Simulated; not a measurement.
The system is ZrB.

```
Zr B
1.0
     0.00000    2.32500    2.32500
     2.32500    0.00000    2.32500
     2.32500    2.32500    0.00000
Zr B
1 1
Direct
  0.00000 0.00000 0.00000
  0.50000 0.50000 0.50000
```

Base run:

```yaml
Program: an electronic-structure code
Functional: PBEsol
Potentials_or_basis: built-in PAW
Cutoff: 420 eV
Density_cutoff: 1680 eV
k_mesh: 10 × 10 × 10
Occupations: fermi-dirac, width 0.05 eV
Spin: no spin polarisation
Hubbard_terms: Zr d U = 8 eV
```

Its results: band gap on the k mesh none (metal or under the smearing width); pressure 46.4 GPa.

**Question.** The run is repeated on the same cell with these changes: hubbard terms from Zr d U = 8 eV to Zr d U = 2 eV. What comes out?

**Answer.** Band gap on the k mesh none (metal or under the smearing width); pressure 32.3 GPa.

Caveats: the pressure on the cell as given is tens of GPa; U without spin polarisation on a metal has little footing; the PAW data sets come from PBE, with cores solved anew for the run's functional, which leaves a small shift of forces and pressure; the U is typed as a test and isn't derived for this compound.

Not every run made on this cell is shown here.

Two timed runs behind this (PBEsol+U band structure; inputs of 2 atoms) needed 1.9 s of wall time each, on 2 threads of AMD EPYC 7R43 (Zen 3). Launch command: `dft run input.yaml --threads 2 --pin off --max-ram 5632MiB --backend cpu --events-out ev --progress --plain --runs-dir out`. The hosts were shared with other jobs. The program was a development build.
